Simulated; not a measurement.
**SnPt3 (100): surface energy and levels**

This session takes SnPt3 and sets out to find the bulk's equilibrium cell, then compute energy, relaxation and work function or band edges of the (100) face.

Computed with an electronic-structure code (DFT PBE, scalar-relativistic, plane waves, PAW, unless a step's input says otherwise).

3 further runs of the same task are left out: 3 that didn't finish. Runs told in other sessions of the task aren't counted.

### 1 The system as given

Symmetry: Pm-3m, No. 221, cubic system. The conventional cell has a = 4.000 Å, b = 4.000 Å, c = 4.000 Å, α = 90.00°, β = 90.00°, γ = 90.00°. Sn (site symmetry m-3m) is surrounded by 12 Pt at 2.83 Å. Pt (site symmetry 4/mmm) is surrounded by 4 Sn at 2.83 Å and 8 Pt at 2.83 Å.

Coordinates:

```cif
data_structure
_symmetry_space_group_name_H-M 'Pm-3m'
_symmetry_Int_Tables_number 221
_cell_length_a 4.0000
_cell_length_b 4.0000
_cell_length_c 4.0000
_cell_angle_alpha 90.000
_cell_angle_beta 90.000
_cell_angle_gamma 90.000
_cell_volume 64.00
loop_
_atom_site_label
_atom_site_type_symbol
_atom_site_symmetry_multiplicity
_atom_site_Wyckoff_symbol
_atom_site_fract_x
_atom_site_fract_y
_atom_site_fract_z
_atom_site_occupancy
Sn1 Sn 1 a 0.00000 0.00000 0.00000 1
Pt1 Pt 3 c 0.00000 0.50000 0.50000 1
```

Source of the structure: the Crystallography Open Database.

### 2 Probe: one point at the start

input.yaml

```yaml
crystal:
  lattice:
    - [4.0, 0.0, 0.0]
    - [0.0, 4.0, 0.0]
    - [0.0, 0.0, 4.0]
  atoms:
    - { symbol: Sn, position: [0.0, 0.0, 0.0] }
    - { symbol: Pt, position: [0.0, 0.5, 0.5] }
    - { symbol: Pt, position: [0.5, 0.0, 0.5] }
    - { symbol: Pt, position: [0.5, 0.5, 0.0] }
basis:
  ecutwfc: 420
kpoints:
  mp_grid: { grid: [4, 4, 4] }
hamiltonian:
  xc: pbe
scf:
  occupations: { method: gaussian, width: 0.1 }
output:
  forces: true
  stress: true
  eigenvalues: true
```

Launch:

```
$ dft run input.yaml --threads 4 --pin off --max-ram 10240MiB --backend cpu --events-out ev --progress --plain --runs-dir out
```

The program printed (excerpt; [...] marks lines left out):

```text
Warning: RAYON_NUM_THREADS=4 ignored (pool sized by the plan → 4); use --threads N
[...]
Pseudopotentials: kind: paw
Pseudopotential: Sn, paw, valence charge 14, recommended cutoff 420 eV (normal), Sn.paw
Pseudopotential: Pt, paw, valence charge 18, recommended cutoff 420 eV (normal), Pt.paw
Functional definition: PBE
[...]
Crystal: 4 atoms, lattice volume = 64.000 Å³
Basis set: ecut = 420 eV, 1237 PW (Γ), exchange–correlation on 54×54×54 points (8 copies of the dense FFT grid, shifted against one another)
Bands: 41, of which v1, the nominal top of the filled ones, is band 34 counted from 1 (33 counted from 0)
Symmetry: 48 space group operations
Space group: Pm-3m (ITA 221), of the structure as read, at distance tolerance 4.0e-5 Å
[...]
SCF converged after 6 iterations
Free energy (F): -43594.678641 eV
[...]
E sigma→0 (E₀):  -43594.673674 eV
Entropy (-TS):   -0.009935 eV (-2.484 meV/atom)
Fermi energy:    21.924445 eV
[...]
--- Forces (eV/Å), atoms counted from 1 ---
  atom   1  Sn    -0.00000000     0.00000000     0.00000000
  atom   2  Pt     0.00000000     0.00000000    -0.00000000
  atom   3  Pt     0.00000000    -0.00000000    -0.00000000
  atom   4  Pt     0.00000000     0.00000000    -0.00000000
[...]
--- Stress (GPa, compression-positive) ---
       10.208098       0.000000      -0.000000
       -0.000000      10.208098       0.000000
        0.000000       0.000000      10.208098
  P = ⅓ Tr σ = 10.2081 GPa (102.081 kbar)
--- Band table (eV; the first three rows and the last of 10) ---
[...]
```

It took 0.5 s on 4 threads of Intel Xeon Platinum 8488C (Sapphire Rapids), shared host; peak memory 0.41 GiB.

The probe gives pressure 10.2 GPa, largest force 0.00 eV/Å, gap on this mesh none (metal). Stress or forces are large, so a loose relaxation on a coarse mesh comes first.

### 3 Coarse relaxation

Edit input.yaml of step 2 so:

```diff
@@ -13,3 +13,3 @@
 kpoints:
-  mp_grid: { grid: [4, 4, 4] }
+  mp_grid: { grid: [6, 6, 6] }
 hamiltonian:
@@ -22 +22,6 @@
   eigenvalues: true
+relax:
+  adjacent_minimum: "off"
+  f_tol: 0.05
+  max_steps: 80
+  cell: { stress_tol: 0.5 }
```

Launch:

```
$ dft run input.yaml --threads 4 --pin off --max-ram 10240MiB --backend cpu --events-out ev --progress --plain --runs-dir out
```

The program printed:

```text
Warning: RAYON_NUM_THREADS=4 ignored (pool sized by the plan → 4); use --threads N
Engine: dft, x86_64-unknown-linux-gnu
Pseudopotentials: kind: paw
Pseudopotential: Sn, paw, valence charge 14, recommended cutoff 420 eV (normal), Sn.paw
Pseudopotential: Pt, paw, valence charge 18, recommended cutoff 420 eV (normal), Pt.paw
Functional definition: PBE
  parameter kappa = 0.804
  parameter beta = 0.06672455060314922
  exchange = pbe_x(kappa = kappa, mu = beta*pi^2/3)
  correlation = pbe_c(beta = beta)
Crystal: 4 atoms, lattice volume = 64.000 Å³
Basis set: ecut = 420 eV, 1237 PW (Γ), exchange–correlation on 54×54×54 points (8 copies of the dense FFT grid, shifted against one another)
Bands: 41, of which v1, the nominal top of the filled ones, is band 34 counted from 1 (33 counted from 0)
Symmetry: 48 space group operations
Space group: Pm-3m (ITA 221), of the structure as read, at distance tolerance 4.0e-5 Å
k-points: 20 of 216
Non-local potential: Sn, projectors of the file, l = 0: 2, l = 1: 2, l = 2: 2, l = 3: 2
Non-local potential: Pt, projectors of the file, l = 0: 3, l = 1: 2, l = 2: 2, l = 3: 1
PAW form: soft (Blöchl's): semilocal exchange-correlation on the pseudo side does not see the compensation charge
PAW one-centre angular grid: Sn, 590 points (default); XC on 64 Gauss nodes
PAW one-centre angular grid: Pt, 590 points (default); XC on 64 Gauss nodes
Initial density: superposition of atomic densities (neutral atoms: chi_scale 0, normalization atom), corrected by the library's trained network
Initial wavefunctions: pseudopotential atomic-orbital guess
Functional: x = pbe(κ = 0.804, μ = 0.2195149727645171), c = pbe(β = 0.06672455060314922)
SCF iter   1: F=—  HF=-43594.646137 eV  |F-HF|=—  |Δ(HF+E_count)|=         —  Δρ=3.88e-3  dr2=8.68e-3  ethr=1.77e-3  ⟨swp⟩=6.2  Hψ=3095  notcnv=0
preconditioner: auto → Resta (q_TF=auto, 2.756 Å⁻¹)  ε∞=6.7  [insulator: Δε(μ)=0.126 eV  Ē_g=12.880 eV  σ=0.100 eV  W_gap=0.62  n_scr=26 (ndim 8)  ℏωp=30.8 eV  f_vac=0.000  D(μ)=1.07/eV (n_scr^D=6)  ε∞_Penn≈6.7]
SCF iter   2: F=—  HF=-43594.646441 eV  |F-HF|=—  |Δ(HF+E_count)|=   3.04e-4  Δρ=2.04e-3  dr2=2.43e-3  ethr=1.28e-5  ⟨swp⟩=2.0  Hψ=1093  notcnv=0
SCF iter   3: F=—  HF=-43594.646420 eV  |F-HF|=—  |Δ(HF+E_count)|=   2.07e-5  Δρ=2.52e-4  dr2=6.40e-5  ethr=3.58e-6  ⟨swp⟩=2.0  Hψ=1048  notcnv=0
SCF iter   4: F=—  HF=-43594.646436 eV  |F-HF|=—  |Δ(HF+E_count)|=   1.54e-5  Δρ=5.08e-5  dr2=1.03e-6  ethr=9.42e-8  ⟨swp⟩=2.0  Hψ=1090  notcnv=0
iter 5 did not close the SCF: its close was put off for the readings that it lacked (scf_convergence_deferred on its scf_iter line)
SCF iter   5: F=-43594.646436 eV  HF=-43594.646436 eV  |F-HF|=7.21e-9  |Δ(HF+E_count)|=   5.28e-8  Δρ=6.80e-6  dr2=2.66e-8  ethr=1.52e-9  ⟨swp⟩=2.0  Hψ=1202  notcnv=0
SCF iter   6: F=-43594.646436 eV  HF=-43594.646436 eV  |F-HF|=1.15e-9  |Δ(HF+E_count)|=   1.25e-9  Δρ=1.76e-6  dr2=1.90e-9  ethr=3.91e-11  ⟨swp⟩=6.2  Hψ=3344  notcnv=0
SCF 1 converged in 6 iterations: F = -43594.646436 eV  dr2 = 1.90e-9
relax step   1: F+E_penalty+E_count = -43594.64643568 eV  Δ(F+E_penalty+E_count) = +0.000e0 eV  max|allowed force component| = 5.887e-29 eV/Å  Δτ_max = 0.0000 Å  P = +10.167 GPa  Ω = 64.000 Å³  (6 SCF iters, dr2 threshold 1.00e-7 eV, accepted)
Crystal: 4 atoms, lattice volume = 73.608 Å³
Basis set: ecut = 420 eV, 1419 PW (Γ), exchange–correlation on 54×54×54 points (8 copies of the dense FFT grid, shifted against one another)
Initial density: handed on by an earlier stage of this run
Initial wavefunctions: those handed on with the density
iter 1 solved again at ethr=2.29e-4 eV; its pass at ethr=3.10e-3 eV (dr2=1.56e-1 eV) is discarded
SCF iter   1: F=—  HF=-43594.434015 eV  |F-HF|=—  |Δ(HF+E_count)|=         —  Δρ=1.24e-2  dr2=1.56e-1  ethr=2.29e-4  ⟨swp⟩=1.2  Hψ=4337  notcnv=0
preconditioner: auto → Kerker (q_TF=auto, 2.692 Å⁻¹)  [metal: Δε(μ)=0.022 eV  Ē_g=11.750 eV  σ=0.100 eV  W_gap=0.12  n_scr=26 (ndim 8)  ℏωp=28.7 eV  f_vac=0.000  D(μ)=1.57/eV (n_scr^D=6)]
SCF iter   2: F=—  HF=-43594.409735 eV  |F-HF|=—  |Δ(HF+E_count)|=   2.43e-2  Δρ=6.80e-3  dr2=4.73e-2  ethr=2.29e-4  ⟨swp⟩=1.0  Hψ=820  notcnv=0
SCF iter   3: F=—  HF=-43594.400493 eV  |F-HF|=—  |Δ(HF+E_count)|=   9.24e-3  Δρ=1.10e-3  dr2=1.19e-3  ethr=6.96e-5  ⟨swp⟩=2.0  Hψ=1038  notcnv=0
SCF iter   4: F=—  HF=-43594.400335 eV  |F-HF|=—  |Δ(HF+E_count)|=   1.59e-4  Δρ=2.35e-4  dr2=6.72e-5  ethr=1.75e-6  ⟨swp⟩=2.4  Hψ=1324  notcnv=0
SCF iter   5: F=—  HF=-43594.400298 eV  |F-HF|=—  |Δ(HF+E_count)|=   3.62e-5  Δρ=8.32e-5  dr2=9.97e-6  ethr=9.88e-8  ⟨swp⟩=2.0  Hψ=1040  notcnv=0
SCF iter   6: F=—  HF=-43594.400296 eV  |F-HF|=—  |Δ(HF+E_count)|=   2.58e-6  Δρ=2.76e-5  dr2=6.29e-7  ethr=1.47e-8  ⟨swp⟩=2.0  Hψ=1177  notcnv=0
SCF iter   7: F=-43594.400296 eV  HF=-43594.400296 eV  |F-HF|=2.00e-9  |Δ(HF+E_count)|=   1.31e-8  Δρ=5.87e-6  dr2=2.85e-8  ethr=5.88e-10  ⟨swp⟩=6.5  Hψ=3240  notcnv=0
SCF 2 converged in 7 iterations: F = -43594.400296 eV  dr2 = 2.85e-8
relax step   2: F+E_penalty+E_count = -43594.40029574 eV  Δ(F+E_penalty+E_count) = +2.461e-1 eV  max|allowed force component| = 6.626e-29 eV/Å  Δτ_max = 0.0000 Å  P = -14.413 GPa  Ω = 73.608 Å³  energy of the carried Pulay correction = -5.860e-3 eV  (7 SCF iters, dr2 threshold 4.00e-7 eV, rejected (line search))
Crystal: 4 atoms, lattice volume = 67.652 Å³
Basis set: ecut = 420 eV, 1357 PW (Γ), exchange–correlation on 54×54×54 points (8 copies of the dense FFT grid, shifted against one another)
iter 1 solved again at ethr=7.01e-5 eV; its pass at ethr=3.10e-3 eV (dr2=4.77e-2 eV) is discarded
SCF iter   1: F=—  HF=-43594.741187 eV  |F-HF|=—  |Δ(HF+E_count)|=         —  Δρ=7.52e-3  dr2=4.87e-2  ethr=7.01e-5  ⟨swp⟩=1.1  Hψ=3642  notcnv=0
preconditioner: auto → Resta (q_TF=auto, 2.731 Å⁻¹)  ε∞=6.8  [insulator: Δε(μ)=0.125 eV  Ē_g=12.420 eV  σ=0.100 eV  W_gap=0.62  n_scr=26 (ndim 8)  ℏωp=29.9 eV  f_vac=0.000  D(μ)=1.09/eV (n_scr^D=6)  ε∞_Penn≈6.8]
SCF iter   2: F=—  HF=-43594.732121 eV  |F-HF|=—  |Δ(HF+E_count)|=   9.07e-3  Δρ=3.69e-3  dr2=1.07e-2  ethr=7.01e-5  ⟨swp⟩=1.1  Hψ=821  notcnv=0
SCF iter   3: F=—  HF=-43594.729978 eV  |F-HF|=—  |Δ(HF+E_count)|=   2.14e-3  Δρ=6.42e-4  dr2=1.55e-4  ethr=1.57e-5  ⟨swp⟩=2.0  Hψ=1076  notcnv=0
SCF iter   4: F=—  HF=-43594.729979 eV  |F-HF|=—  |Δ(HF+E_count)|=   1.29e-6  Δρ=9.21e-5  dr2=4.57e-6  ethr=2.28e-7  ⟨swp⟩=3.0  Hψ=1613  notcnv=0
SCF iter   5: F=—  HF=-43594.729997 eV  |F-HF|=—  |Δ(HF+E_count)|=   1.81e-5  Δρ=3.11e-5  dr2=3.46e-7  ethr=6.72e-9  ⟨swp⟩=2.0  Hψ=1240  notcnv=0
SCF iter   6: F=—  HF=-43594.729997 eV  |F-HF|=—  |Δ(HF+E_count)|=   1.93e-7  Δρ=6.48e-6  dr2=2.43e-8  ethr=5.10e-10  ⟨swp⟩=2.0  Hψ=1155  notcnv=0
SCF iter   7: F=-43594.729997 eV  HF=-43594.729997 eV  |F-HF|=4.37e-11  |Δ(HF+E_count)|=  6.77e-10  Δρ=1.13e-6  dr2=6.97e-10  ethr=5.88e-12  ⟨swp⟩=4.5  Hψ=2711  notcnv=0
SCF 3 converged in 7 iterations: F = -43594.729997 eV  dr2 = 6.97e-10
relax step   3: F+E_penalty+E_count = -43594.72999713 eV  Δ(F+E_penalty+E_count) = -8.356e-2 eV  max|allowed force component| = 9.286e-30 eV/Å  Δτ_max = 0.0000 Å  P = -1.927 GPa  Ω = 67.652 Å³  energy of the carried Pulay correction = -2.328e-3 eV  (7 SCF iters, accepted)
Crystal: 4 atoms, lattice volume = 67.043 Å³
iter 1 solved again at ethr=6.93e-7 eV; its pass at ethr=3.10e-3 eV (dr2=4.72e-4 eV) is discarded
SCF iter   1: F=—  HF=-43594.734533 eV  |F-HF|=—  |Δ(HF+E_count)|=         —  Δρ=7.76e-4  dr2=5.13e-4  ethr=6.93e-7  ⟨swp⟩=2.0  Hψ=3509  notcnv=0
preconditioner: auto → Resta (q_TF=auto, 2.735 Å⁻¹)  ε∞=6.8  [insulator: Δε(μ)=0.112 eV  Ē_g=12.489 eV  σ=0.100 eV  W_gap=0.57  n_scr=26 (ndim 8)  ℏωp=30.1 eV  f_vac=0.000  D(μ)=1.17/eV (n_scr^D=6)  ε∞_Penn≈6.8]
SCF iter   2: F=—  HF=-43594.734439 eV  |F-HF|=—  |Δ(HF+E_count)|=   9.38e-5  Δρ=3.86e-4  dr2=1.13e-4  ethr=6.93e-7  ⟨swp⟩=1.1  Hψ=822  notcnv=0
SCF iter   3: F=—  HF=-43594.734438 eV  |F-HF|=—  |Δ(HF+E_count)|=   1.63e-6  Δρ=6.74e-5  dr2=2.31e-6  ethr=1.66e-7  ⟨swp⟩=2.0  Hψ=1038  notcnv=0
iter 4 did not close the SCF: its close was put off for the readings that it lacked (scf_convergence_deferred on its scf_iter line)
SCF iter   4: F=-43594.734438 eV  HF=-43594.734438 eV  |F-HF|=1.23e-8  |Δ(HF+E_count)|=   1.43e-7  Δρ=9.69e-6  dr2=2.84e-8  ethr=3.39e-9  ⟨swp⟩=2.2  Hψ=1180  notcnv=0
iter 5 did not close the SCF: its close was put off for the readings that it lacked (scf_convergence_deferred on its scf_iter line)
SCF iter   5: F=-43594.734438 eV  HF=-43594.734438 eV  |F-HF|=1.30e-9  |Δ(HF+E_count)|=   1.76e-8  Δρ=3.57e-6  dr2=4.35e-9  ethr=4.17e-11  ⟨swp⟩=2.5  Hψ=1407  notcnv=0
SCF iter   6: F=-43594.734438 eV  HF=-43594.734438 eV  |F-HF|=2.91e-11  |Δ(HF+E_count)|=   2.18e-9  Δρ=4.67e-7  dr2=1.14e-10  ethr=6.40e-12  ⟨swp⟩=1.2  Hψ=2109  notcnv=0
SCF 4 converged in 6 iterations: F = -43594.734438 eV  dr2 = 1.14e-10
relax step   4: F+E_penalty+E_count = -43594.73443768 eV  Δ(F+E_penalty+E_count) = -4.441e-3 eV  max|allowed force component| = 2.763e-29 eV/Å  Δτ_max = 0.0000 Å  P = -0.191 GPa  Ω = 67.043 Å³  energy of the carried Pulay correction = -1.948e-3 eV  (6 SCF iters, dr2 threshold 4.00e-7 eV, accepted)
Basis set: ecut = 420 eV, 1357 PW (Γ), exchange–correlation on 60×60×60 points (8 copies of the dense FFT grid, shifted against one another)
Initial wavefunctions: pseudopotential atomic-orbital guess (no wavefunctions were taken with the density)
iter 1 solved again at ethr=2.24e-8 eV; its pass at ethr=3.10e-3 eV (dr2=1.52e-5 eV) is discarded
SCF iter   1: F=—  HF=-43594.736263 eV  |F-HF|=—  |Δ(HF+E_count)|=         —  Δρ=1.36e-4  dr2=1.42e-6  ethr=2.24e-8  ⟨swp⟩=4.0  Hψ=5332  notcnv=0
preconditioner: auto → Resta (q_TF=auto, 2.735 Å⁻¹)  ε∞=6.8  [insulator: Δε(μ)=0.109 eV  Ē_g=12.488 eV  σ=0.100 eV  W_gap=0.56  n_scr=26 (ndim 8)  ℏωp=30.1 eV  f_vac=0.000  D(μ)=1.18/eV (n_scr^D=6)  ε∞_Penn≈6.8]
SCF iter   2: F=—  HF=-43594.736262 eV  |F-HF|=—  |Δ(HF+E_count)|=   1.35e-6  Δρ=6.90e-5  dr2=3.37e-7  ethr=2.08e-9  ⟨swp⟩=3.0  Hψ=1603  notcnv=0
SCF iter   3: F=—  HF=-43594.736266 eV  |F-HF|=—  |Δ(HF+E_count)|=   3.61e-6  Δρ=7.01e-6  dr2=5.74e-9  ethr=4.96e-10  ⟨swp⟩=2.6  Hψ=1437  notcnv=0
iter 4 did not close the SCF: its close was put off for the readings that it lacked (scf_convergence_deferred on its scf_iter line)
SCF iter   4: F=-43594.736266 eV  HF=-43594.736266 eV  |F-HF|=7.28e-12  |Δ(HF+E_count)|=   2.87e-8  Δρ=7.82e-7  dr2=2.01e-10  ethr=8.45e-12  ⟨swp⟩=2.2  Hψ=1426  notcnv=0
iter 5 did not close the SCF: its close was put off for the readings that it lacked (scf_convergence_deferred on its scf_iter line)
SCF iter   5: F=-43594.736266 eV  HF=-43594.736266 eV  |F-HF|=1.46e-11  |Δ(HF+E_count)|=  4.37e-11  Δρ=8.68e-8  dr2=2.50e-12  ethr=1.00e-12  ⟨swp⟩=1.4  Hψ=838  notcnv=0
SCF iter   6: F=-43594.736266 eV  HF=-43594.736266 eV  |F-HF|=7.28e-12  |Δ(HF+E_count)|=  7.28e-12  Δρ=2.13e-8  dr2=2.48e-13  ethr=1.00e-12  ⟨swp⟩=1.9  Hψ=1895  notcnv=0
SCF 5 converged in 6 iterations: F = -43594.736266 eV  dr2 = 2.48e-13
relax step   5: F+E_penalty+E_count = -43594.73626562 eV  Δ(F+E_penalty+E_count) = -1.828e-3 eV  max|allowed force component| = 1.463e-29 eV/Å  Δτ_max = 0.0000 Å  P = -0.207 GPa  Ω = 67.043 Å³  stress off target by 2.07e-1 GPa  SCF on the basis re-selected at this cell (its energy is not comparable with the rows above)  (6 SCF iters)
basis re-selected at this cell: Δ(F+E_penalty+E_count) = -1.828e-3 eV, ΔP = -0.016 GPa vs the last step (what re-selecting the basis moved, of the pressure what is left beyond the Pulay correction that the steps carried, after the strain that the cell walked since its last selection, with what the two solves' SCF thresholds leave and, on support functions, any second-order correction that the steps lacked; it is no measure of the basis error at this ecutwfc). The dense FFT grid was sized anew with the basis: this SCF ran on 30×30×30 points, the steps before it on 27×27×27, so part of this shift can come from that change (see relax.cell in the input reference). This SCF's stress stands 2.07e-1 GPa from its target on what of the cell is left free (relax.cell.stress_tol is 5.00e-1 GPa) and its largest allowed force component is 1.46e-29 eV/Å (relax.f_tol is 5.00e-2 eV/Å): within both
SCF converged after 6 iterations
Free energy (F): -43594.736266 eV
Harris-Foulkes:  -43594.736266 eV  (|F-HF|=7.28e-12)
Internal energy: -43594.730369 eV  (E = F + TS)
E sigma→0 (E₀):  -43594.733317 eV
Entropy (-TS):   -0.005897 eV (-1.474 meV/atom)
Fermi energy:    20.519712 eV
--- Per-component energies (eV) ---
  E_band       = -491.473222
  E_kinetic    = 2103.980621
  E_local      = -5379.369669  (includes V_loc(G=0)·N_el)
  E_nonlocal   = 569.532884
  E_hartree    = 2224.142348
  E_xc         = -1167.728154
  E_vxc        = -1004.845753  (∫ρ·V_xc dr)
  E_paw        = -32503.952031  (= ΣΔE_a)
  E_vpaw       = -1229.056633  (= ΣTr[D̂ρ^β])
  E_aug_tail   = 0.000618  (compensation charges beyond the density's cutoff)
  E_ewald      = -9441.336986
  E_smearing   = -0.005897  (= −TS)
  E_closure    = -0.000000  (closes the sum)
  Σ components = -43594.736266   (vs F -43594.736266, Δ=0.00e0)
--- Forces (eV/Å), atoms counted from 1 ---
  atom   1  Sn     0.00000000    -0.00000000     0.00000000
  atom   2  Pt    -0.00000000     0.00000000    -0.00000000
  atom   3  Pt    -0.00000000     0.00000000     0.00000000
  atom   4  Pt    -0.00000000    -0.00000000    -0.00000000
  max |Σ_I F_I| component: 1.75e-29 eV/Å
--- Stress (GPa, compression-positive) ---
       -0.207380       0.000000      -0.000000
        0.000000      -0.207380      -0.000000
       -0.000000      -0.000000      -0.207380
  P = ⅓ Tr σ = -0.2074 GPa (-2.074 kbar)
--- Band table (eV; the first three rows and the last of 20) ---
  k-point 0: bands = ["-77.8296", "-77.8098", "-77.8098", "-32.1800", "-32.1800", "-32.1800", "-32.0680", "-32.0680", "-32.0680", "-31.9524", "-31.9524", "-31.9524", "-1.4633", "-1.4633", "-1.4500", "-1.4500", "-1.4500", "8.9206", "13.7484", "15.0619", "15.0619", "15.1608", "15.1608", "15.1608", "17.9899", "17.9899", "17.9899", "19.2772", "19.2772", "19.3558", "19.3558", "19.3558", "20.0576", "20.5677", "20.5677", "20.5677", "23.0772", "26.3980", "26.3980", "28.1266", "28.1266"]
  k-point 1: bands = ["-77.8284", "-77.8110", "-77.8098", "-32.1719", "-32.1719", "-32.1668", "-32.0703", "-32.0703", "-32.0685", "-31.9670", "-31.9584", "-31.9584", "-1.4602", "-1.4545", "-1.4495", "-1.4471", "-1.4471", "9.2179", "13.9128", "14.8108", "15.2327", "15.2401", "15.2401", "15.3177", "17.4969", "17.4969", "17.8598", "18.1977", "19.1741", "19.2566", "19.2795", "19.2795", "19.7902", "20.5685", "21.1954", "21.1954", "23.4220", "26.3433", "26.4682", "28.1636", "28.1636"]
  k-point 2: bands = ["-77.8254", "-77.8140", "-77.8098", "-32.1525", "-32.1525", "-32.1320", "-32.0775", "-32.0775", "-32.0696", "-32.0045", "-31.9709", "-31.9709", "-1.4539", "-1.4484", "-1.4414", "-1.4414", "-1.4369", "10.0526", "13.4306", "14.7163", "15.3800", "15.3800", "15.3989", "16.0010", "17.0763", "17.0763", "17.3337", "17.5803", "18.5063", "18.5932", "18.5932", "18.8585", "19.4126", "20.5701", "22.6002", "22.8362", "22.8362", "26.2270", "27.0550", "27.0550", "28.0306"]
  k-point 19: bands = ["-77.8164", "-77.8164", "-77.8164", "-32.2170", "-32.1783", "-32.1783", "-32.1783", "-31.9922", "-31.9922", "-31.9922", "-31.9431", "-31.9431", "-1.4637", "-1.4637", "-1.4637", "-1.4137", "-1.4137", "11.2337", "14.4631", "14.4631", "14.4631", "16.7470", "16.7470", "16.7470", "17.1906", "17.1906", "17.1906", "17.9935", "17.9935", "17.9935", "18.4885", "18.4885", "19.8891", "20.1452", "20.1452", "20.1452", "21.1936", "23.8866", "23.8866", "23.8866", "32.7993"]
--- Relaxed structure (4 steps of the walk, 3 accepted, 1 SCFs on fresh bases) ---
  F+E_penalty+E_count = -43594.73626562 eV   max|allowed force component| = 1.463e-29 eV/Å   (the final SCF, on the basis selected at the relaxed cell)
  cell:  # Å, volume = 67.0427 Å³
    - [4.062411120021989, 5.0756278742705275e-34, -2.5679065925163143e-34]
    - [-2.6280919032784154e-34, 4.062411120021989, 0.0]
    - [-2.5679065925163143e-34, 1.6049416203226965e-35, 4.062411120021989]
  atoms:
    - { symbol: Sn, position: [-2.1211060739291665e-46, -5.701898048196683e-48, -6.842277657836021e-48] }
    - { symbol: Pt, position: [-2.781278957321939e-47, 0.5, 0.5] }
    - { symbol: Pt, position: [0.5, 2.9657665414360526e-48, 0.5] }
    - { symbol: Pt, position: [0.5, 0.5, 2.0532178502928247e-47] }
```

Wall time 5 s (4 threads of Intel Xeon Platinum 8488C (Sapphire Rapids), shared host); peak memory 0.48 GiB.

The steps of the relaxation:

```csv
step,energy from step 1 (eV/cell),largest force component (eV/Å),pressure (GPa),volume (Å³)
1,0.0000,0.0000,10.17,64.00
2,0.2461,0.0000,-14.41,73.61
3,-0.0836,0.0000,-1.93,67.65
4,-0.0880,0.0000,-0.19,67.04
5,-0.0898,0.0000,-0.21,67.04
```

Step 1 is the start. Step 5 repeats the geometry before it on a plane-wave basis chosen anew for that cell, so its energy need not be comparable with the rows above. Step 2 was tried and not accepted.

|  | before | after | change |
| --- | --- | --- | --- |
| a (Å) | 4.000 | 4.062 | +1.6 % |
| b (Å) | 4.000 | 4.062 | +1.6 % |
| c (Å) | 4.000 | 4.062 | +1.6 % |
| volume (Å³/atom) | 16.00 | 16.76 | +4.8 % |
| shortest distance (Å) | 2.828 | 2.873 | +1.6 % |
| space group (0.01 Å) | Pm-3m | Pm-3m | same |

The run keeps the 48 symmetry operations of the start, so it could not have lowered the symmetry.

(Continued in part 2 of 4.)
